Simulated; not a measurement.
# GeP2H (quartet): one geometry, many settings

Aim: run GeP2H (quartet) at one geometry under a spread of methods and options, and see what each costs and gives.

Program: an electronic-structure code, Gaussian basis. Level of theory: the settings change from run to run. These are calculated values, not measurements.

28 further runs of the same task are left out: 5 for a known fault of the program, 12 that didn't finish, 11 set aside as unsound or not needed. Runs told in other sessions of the task aren't counted.

## 1. The geometry

The geometry is a PBE0/def2-TZVP stationary point (not a proven minimum). No spin-orbit coupling is included. The filled d shell of Ge may be among the frozen orbitals whatever the setting's name suggests.

4 atoms, charge 0, spin multiplicity 4.

Atoms are counted from 1 here; the program's logs count them from 0.

Bond lengths: Ge1–P2 2.289 Å, P2–P3 2.054 Å, P3–H4 1.427 Å. Angles: Ge1–P2–P3 112.1°, P2–P3–H4 94.2°.

As a file:

```xyz
4

Ge    0.0000   -0.1532    1.3233
P     0.0000    0.8557   -0.7317
P     0.0000   -0.5120   -2.2647
H     0.0000    0.4810   -3.2901
```

## 2. BCCD on UHF/cc-pVDZ

The input, in.yaml:

```yaml
crystal:
  periodic: [false, false, false]
  atoms:
    - {symbol: Ge, position_ang: [0.000000, -0.153216, 1.323318]}
    - {symbol: P, position_ang: [0.000000, 0.855685, -0.731683]}
    - {symbol: P, position_ang: [0.000000, -0.512012, -2.264712]}
    - {symbol: H, position_ang: [0.000000, 0.480978, -3.290095]}
basis:
  gaussian: {orbitals: cc-pVDZ}
magnetization: {spin_polarized: true, initial_magnetization: 3}
correlation: {method: bccd, electrons: outside_noble_gas}
accuracy: high
scf: {lower_state_search: off}
```

On the command line:

```console
$ dft run in.yaml --threads 1 --pin off --events-out ev --progress --plain --max-ram 2393MiB
```

The program printed:

```text
Functional definition: HF
  name "HF"
  cite "Fock, Z. Phys. 61, 126 (1930) doi:10.1007/BF01340294"
  parent pbe
  exchange = exact_x
  correlation = 0
these checks for a lower state are left out or cut short: stability, starts, cluster_reference, orbital_swaps, neighbouring_geometries, increment
1411 factors; integrals over basis functions are off by at most 4.4e-9 eV
mean field evaluation 1: about -75029.2416 eV, gradient 8.2e0 eV
mean field evaluation 2: about -75029.2841 eV, gradient 8.2e0 eV
mean field evaluation 4: about -75030.4639 eV, gradient 2.1e0 eV
mean field evaluation 8: about -75030.6463 eV, gradient 3.9e-1 eV
mean field evaluation 16: about -75030.7093 eV, gradient 2.0e-3 eV
mean field -75030.70930187 eV, -2757.3277092024 hartree, gradient 2.4e-8 eV, S^2 4.075209; 0 other end points of the search recorded, 0 dependent functions left out
24 core orbitals not correlated: weight in the atoms' cores, before any rotation towards them, 0.999 or more for the frozen orbitals, at most 0.000 for the correlated occupied ones
reference -75030.70930187 eV, -2757.3277092024 hartree; 9, 6 occupied and 35, 38 virtual orbitals, 1411 factors
second order -7.05399970 eV of doubles, -0.00000000 eV of singles
cycle   1  -7.88052178 eV  change   -8.3e-1 eV  update   1.2e-1
cycle   2  -8.29327065 eV  change   -4.1e-1 eV  update   5.7e-2
cycle   3  -8.41544641 eV  change   -1.2e-1 eV  update   4.3e-2
cycle   4  -8.43025444 eV  change   -1.5e-2 eV  update   2.9e-2
cycle   5  -8.41620507 eV  change    1.4e-2 eV  update   1.7e-2
cycle   6  -8.41138015 eV  change    4.8e-3 eV  update   1.1e-2
cycle   7  -8.40993192 eV  change    1.4e-3 eV  update   6.5e-3
cycle   8  -8.41139548 eV  change   -1.5e-3 eV  update   4.4e-3
cycle   9  -8.41202297 eV  change   -6.3e-4 eV  update   3.1e-3
cycle  10  -8.41241197 eV  change   -3.9e-4 eV  update   2.2e-3
cycle  11  -8.41121952 eV  change    1.2e-3 eV  update   1.5e-3
cycle  12  -8.41177234 eV  change   -5.5e-4 eV  update   1.0e-3
cycle  13  -8.41198149 eV  change   -2.1e-4 eV  update   6.3e-4
cycle  14  -8.41125480 eV  change    7.3e-4 eV  update   3.3e-4
cycle  15  -8.41119329 eV  change    6.2e-5 eV  update   1.8e-4
cycle  16  -8.41122351 eV  change   -3.0e-5 eV  update   8.4e-5
cycle  17  -8.41124217 eV  change   -1.9e-5 eV  update   3.2e-5
cycle  18  -8.41124613 eV  change   -4.0e-6 eV  update   1.5e-5
cycle  19  -8.41124006 eV  change    6.1e-6 eV  update   7.2e-6
cycle  20  -8.41124072 eV  change   -6.6e-7 eV  update   3.3e-6
cycle  21  -8.41124140 eV  change   -6.8e-7 eV  update   1.4e-6
cycle  22  -8.41124225 eV  change   -8.4e-7 eV  update   5.6e-7
cycle  23  -8.41124231 eV  change   -6.4e-8 eV  update   2.9e-7
cycle  24  -8.41124232 eV  change   -8.5e-9 eV  update   1.6e-7
cycle  25  -8.41124225 eV  change    6.6e-8 eV  update   9.9e-8
cycle  26  -8.41124228 eV  change   -2.8e-8 eV  update   7.1e-8
cycle  27  -8.41124228 eV  change   -5.4e-9 eV  update   4.7e-8
cycle  28  -8.41124245 eV  change   -1.7e-7 eV  update   1.1e-7
cycle  29  -8.41124244 eV  change    9.3e-9 eV  update   4.4e-8
cycle  30  -8.41124246 eV  change   -1.8e-8 eV  update   2.6e-8
cycle  31  -8.41124247 eV  change   -8.3e-9 eV  update   1.8e-8
cycle  32  -8.41124247 eV  change   -4.9e-9 eV  update   1.4e-8
cycle  33  -8.41124248 eV  change   -3.7e-9 eV  update   1.1e-8
cycle  34  -8.41124247 eV  change    1.3e-9 eV  update   7.0e-9
cycle  35  -8.41124247 eV  change   1.8e-11 eV  update   3.2e-9
cycle  36  -8.41124248 eV  change  -1.1e-10 eV  update   1.9e-9
cycle  37  -8.41124247 eV  change   4.4e-10 eV  update   1.1e-9
Total energy: -75039.12054435 eV, -2757.6368166620 hartree
Checks for a lower state left out: stability, starts, cluster_reference, orbital_swaps, neighbouring_geometries, increment
```

Wall time 11 s (1 thread of Arm Neoverse V1, shared host); peak memory 0.3 GiB.

From the report: ⟨S²⟩ of the determinant 4.075 (pure quartet: 3.75); correlation -8.4112 eV; largest double amplitude 0.09.

## 3. MP2 on ROHF/cc-pVDZ

Changes to in.yaml since step 2:

```diff
@@ -9,5 +9,4 @@
   gaussian: {orbitals: cc-pVDZ}
-magnetization: {spin_polarized: true, initial_magnetization: 3}
-correlation: {method: bccd, electrons: outside_noble_gas}
+magnetization: {spin_polarized: false, initial_magnetization: 3}
+correlation: {method: mp2, electrons: valence}
 accuracy: high
-scf: {lower_state_search: off}
```

Launched as before.

The program printed:

```text
Functional definition: HF
  name "HF"
  cite "Fock, Z. Phys. 61, 126 (1930) doi:10.1007/BF01340294"
  parent pbe
  exchange = exact_x
  correlation = 0
1411 factors; integrals over basis functions are off by at most 4.4e-9 eV
mean field evaluation 1: about -75029.2680 eV, gradient 8.8e0 eV
mean field evaluation 2: about -75029.3075 eV, gradient 8.8e0 eV
mean field evaluation 4: about -75030.1400 eV, gradient 3.0e0 eV
mean field evaluation 8: about -75030.2518 eV, gradient 5.3e-1 eV
mean field evaluation 16: about -75030.3001 eV, gradient 2.1e-5 eV
mean field evaluation 32: about -75029.8871 eV, gradient 4.4e-5 eV
mean field evaluation 64: about -75029.0205 eV, gradient 5.2e0 eV
mean field evaluation 96: about -75030.2597 eV, gradient 4.6e-1 eV
mean field evaluation 128: about -75029.5390 eV, gradient 6.7e0 eV
mean field evaluation 160: about -75029.8821 eV, gradient 3.9e-1 eV
mean field evaluation 192: about -75029.3537 eV, gradient 1.1e0 eV
mean field evaluation 224: about -75030.3001 eV, gradient 1.8e-4 eV
mean field -75030.30008755 eV, -2757.3126708533 hartree, gradient 1.6e-8 eV, S^2 3.750000; 21 other end points of the search recorded, 0 dependent functions left out
mean field evaluation 256: about -75030.7093 eV, gradient 2.0e-3 eV
mean field evaluation 288: about -75029.8965 eV, gradient 2.8e0 eV
mean field evaluation 320: about -75030.7040 eV, gradient 2.1e-1 eV
19 core orbitals not correlated: weight in the atoms' cores, before any rotation towards them, 1.000 or more for the frozen orbitals, at most 0.000 for the correlated occupied ones
reference -75030.30008755 eV, -2757.3126708533 hartree; 14, 11 occupied and 35, 38 virtual orbitals, 1411 factors
second order -7.90981694 eV of doubles, -0.17317233 eV of singles
Total energy: -75038.38307683 eV, -2757.6097152305 hartree
```

Run time: 34 s. Hardware: 1 thread of Arm Neoverse V1, shared host; peak memory 0.31 GiB.

## 4. HF (ROHF)/cc-pVDZ

Changes to in.yaml since step 3:

```diff
@@ -10,3 +10,3 @@
 magnetization: {spin_polarized: false, initial_magnetization: 3}
-correlation: {method: mp2, electrons: valence}
-accuracy: high
+hamiltonian: {xc: hf}
+output: {forces: true, orbitals: {seedname: orbitals}}
```

Same command.

The program printed:

```text
Functional definition: HF
  name "HF"
  cite "Fock, Z. Phys. 61, 126 (1930) doi:10.1007/BF01340294"
  parent pbe
  exchange = exact_x
  correlation = 0
758 factors; integrals over basis functions are off by at most 1.2e-3 eV
mean field evaluation 1: about -75029.2843 eV, gradient 8.8e0 eV
mean field evaluation 2: about -75029.3020 eV, gradient 8.9e0 eV
mean field evaluation 4: about -75030.1401 eV, gradient 3.0e0 eV
mean field evaluation 8: about -75030.2517 eV, gradient 5.3e-1 eV
mean field evaluation 16: about -75030.2999 eV, gradient 2.1e-5 eV
mean field evaluation 32: about -75030.1885 eV, gradient 6.0e-1 eV
mean field evaluation 64: about -75030.0527 eV, gradient 1.1e0 eV
mean field evaluation 96: about -75030.0965 eV, gradient 8.6e-1 eV
mean field evaluation 128: about -75028.5536 eV, gradient 7.1e0 eV
mean field evaluation 160: about -75029.7183 eV, gradient 4.6e0 eV
mean field evaluation 192: about -75030.2998 eV, gradient 4.2e-2 eV
mean field evaluation 224: about -75023.0442 eV, gradient 5.4e0 eV
mean field -75030.29992456 eV, -2757.3126648636 hartree, gradient 1.1e-5 eV, S^2 3.750000; 5 other end points of the search recorded, 0 dependent functions left out
the calculation of the forces begins
reference -75030.29992456 eV, -2757.3126648636 hartree; 33, 30 occupied and 35, 38 virtual orbitals, 758 factors
Total energy: -75030.29992456 eV, -2757.3126648636 hartree
Atom 0 at     0.000000    -0.153216     1.323318 Å, force    -0.000000     0.047119     0.214021 eV/Å
Atom 1 at     0.000000     0.855685    -0.731683 Å, force     0.000000     0.827317     1.134814 eV/Å
Atom 2 at     0.000000    -0.512012    -2.264712 Å, force     0.000000    -0.704311    -1.331654 eV/Å
Atom 3 at     0.000000     0.480978    -3.290095 Å, force    -0.000000    -0.170126    -0.017181 eV/Å
Dipole moment:     0.000000     0.115042     0.100016 e Å
```

Run time: 8 s. Hardware: 1 thread of Arm Neoverse V1, shared host.

## 5. NEVPT2(7,5)/STO-3G

Changes to in.yaml since step 4:

```diff
@@ -8,5 +8,4 @@
 basis:
-  gaussian: {orbitals: cc-pVDZ}
+  gaussian: {orbitals: STO-3G}
 magnetization: {spin_polarized: false, initial_magnetization: 3}
-hamiltonian: {xc: hf}
-output: {forces: true, orbitals: {seedname: orbitals}}
+correlation: {method: sc_nevpt2, electrons: outside_noble_gas, active_space: {window: {electrons: 7, orbitals: 5}, states: [{multiplicity: 4, weights: [1, 1]}]}}
```

The command is unchanged.

The program printed:

```text
Functional definition: HF
  name "HF"
  cite "Fock, Z. Phys. 61, 126 (1930) doi:10.1007/BF01340294"
  parent pbe
  exchange = exact_x
  correlation = 0
556 factors; integrals over basis functions are off by at most 3.6e-8 eV
mean field evaluation 1: about -74177.6417 eV, gradient 7.3e0 eV
mean field evaluation 2: about -74177.6682 eV, gradient 7.3e0 eV
mean field evaluation 4: about -74178.2369 eV, gradient 1.4e0 eV
mean field evaluation 8: about -74178.5167 eV, gradient 7.1e-1 eV
mean field evaluation 16: about -74178.5825 eV, gradient 2.4e-1 eV
mean field evaluation 32: about -74178.4489 eV, gradient 2.4e0 eV
mean field evaluation 64: about -74177.5902 eV, gradient 2.7e0 eV
mean field evaluation 96: about -74178.7141 eV, gradient 1.7e-1 eV
mean field evaluation 128: about -74178.7144 eV, gradient 3.7e-2 eV
mean field evaluation 160: about -74177.0260 eV, gradient 5.5e0 eV
mean field evaluation 192: about -74178.5628 eV, gradient 4.5e-3 eV
mean field -74178.71484981 eV, -2726.0174905917 hartree, gradient 2.0e-6 eV, S^2 3.750000; 20 other end points of the search recorded, 0 dependent functions left out
reference -74178.71433439 eV, -2726.0174716504 hartree; 33, 30 occupied and 4, 7 virtual orbitals, 556 factors
state -74178.68197935 eV, -2726.0162826245 hartree
state -74178.66883524 eV, -2726.0157995876 hartree
state -74178.68197935 eV, -2726.0162826245 hartree; corrected -74180.22875805 eV, -2726.0731256935 hartree
state -74178.66883524 eV, -2726.0157995876 hartree; corrected -74180.65567433 eV, -2726.0888145773 hartree
Total energy: -74180.44221619 eV, -2726.0809701354 hartree
```

Wall time 9 s (1 thread of Arm Neoverse V1, shared host).


## 6. MP2 on ROHF/cc-pVDZ

Changes to in.yaml since step 5:

```diff
@@ -8,4 +8,4 @@
 basis:
-  gaussian: {orbitals: STO-3G}
+  gaussian: {orbitals: cc-pVDZ}
 magnetization: {spin_polarized: false, initial_magnetization: 3}
-correlation: {method: sc_nevpt2, electrons: outside_noble_gas, active_space: {window: {electrons: 7, orbitals: 5}, states: [{multiplicity: 4, weights: [1, 1]}]}}
+correlation: {method: mp2, electrons: outside_noble_gas}
```

The command is unchanged.

The program printed:

```text
Functional definition: HF
  name "HF"
  cite "Fock, Z. Phys. 61, 126 (1930) doi:10.1007/BF01340294"
  parent pbe
  exchange = exact_x
  correlation = 0
758 factors; integrals over basis functions are off by at most 1.2e-3 eV
mean field evaluation 1: about -75029.2843 eV, gradient 8.8e0 eV
mean field evaluation 2: about -75029.3020 eV, gradient 8.9e0 eV
mean field evaluation 4: about -75030.1401 eV, gradient 3.0e0 eV
mean field evaluation 8: about -75030.2517 eV, gradient 5.3e-1 eV
mean field evaluation 16: about -75030.2999 eV, gradient 2.1e-5 eV
mean field evaluation 32: about -75026.4256 eV, gradient 1.5e1 eV
mean field evaluation 64: about -75029.9301 eV, gradient 5.3e-1 eV
mean field evaluation 96: about -75030.2912 eV, gradient 4.9e-1 eV
mean field evaluation 128: about -75030.2188 eV, gradient 5.7e-1 eV
mean field evaluation 160: about -75030.2359 eV, gradient 1.0e0 eV
mean field evaluation 192: about -75029.4079 eV, gradient 5.1e-1 eV
mean field evaluation 224: about -75030.2999 eV, gradient 2.6e-2 eV
mean field -75030.29992456 eV, -2757.3126648636 hartree, gradient 2.3e-6 eV, S^2 3.750000; 21 other end points of the search recorded, 0 dependent functions left out
mean field evaluation 256: about -75030.7091 eV, gradient 1.6e-3 eV
mean field evaluation 288: about -75029.6657 eV, gradient 1.9e0 eV
mean field evaluation 320: about -75030.6782 eV, gradient 8.1e-1 eV
24 core orbitals not correlated: weight in the atoms' cores, before any rotation towards them, 1.000 or more for the frozen orbitals, at most 0.000 for the correlated occupied ones
reference -75030.29992456 eV, -2757.3126648636 hartree; 9, 6 occupied and 35, 38 virtual orbitals, 758 factors
second order -7.44852074 eV of doubles, -0.16906102 eV of singles
Total energy: -75037.91750632 eV, -2757.5926058300 hartree
```

Wall time 29 s (1 thread of Arm Neoverse V1, shared host).

(Part 1 of 2 ends here.)
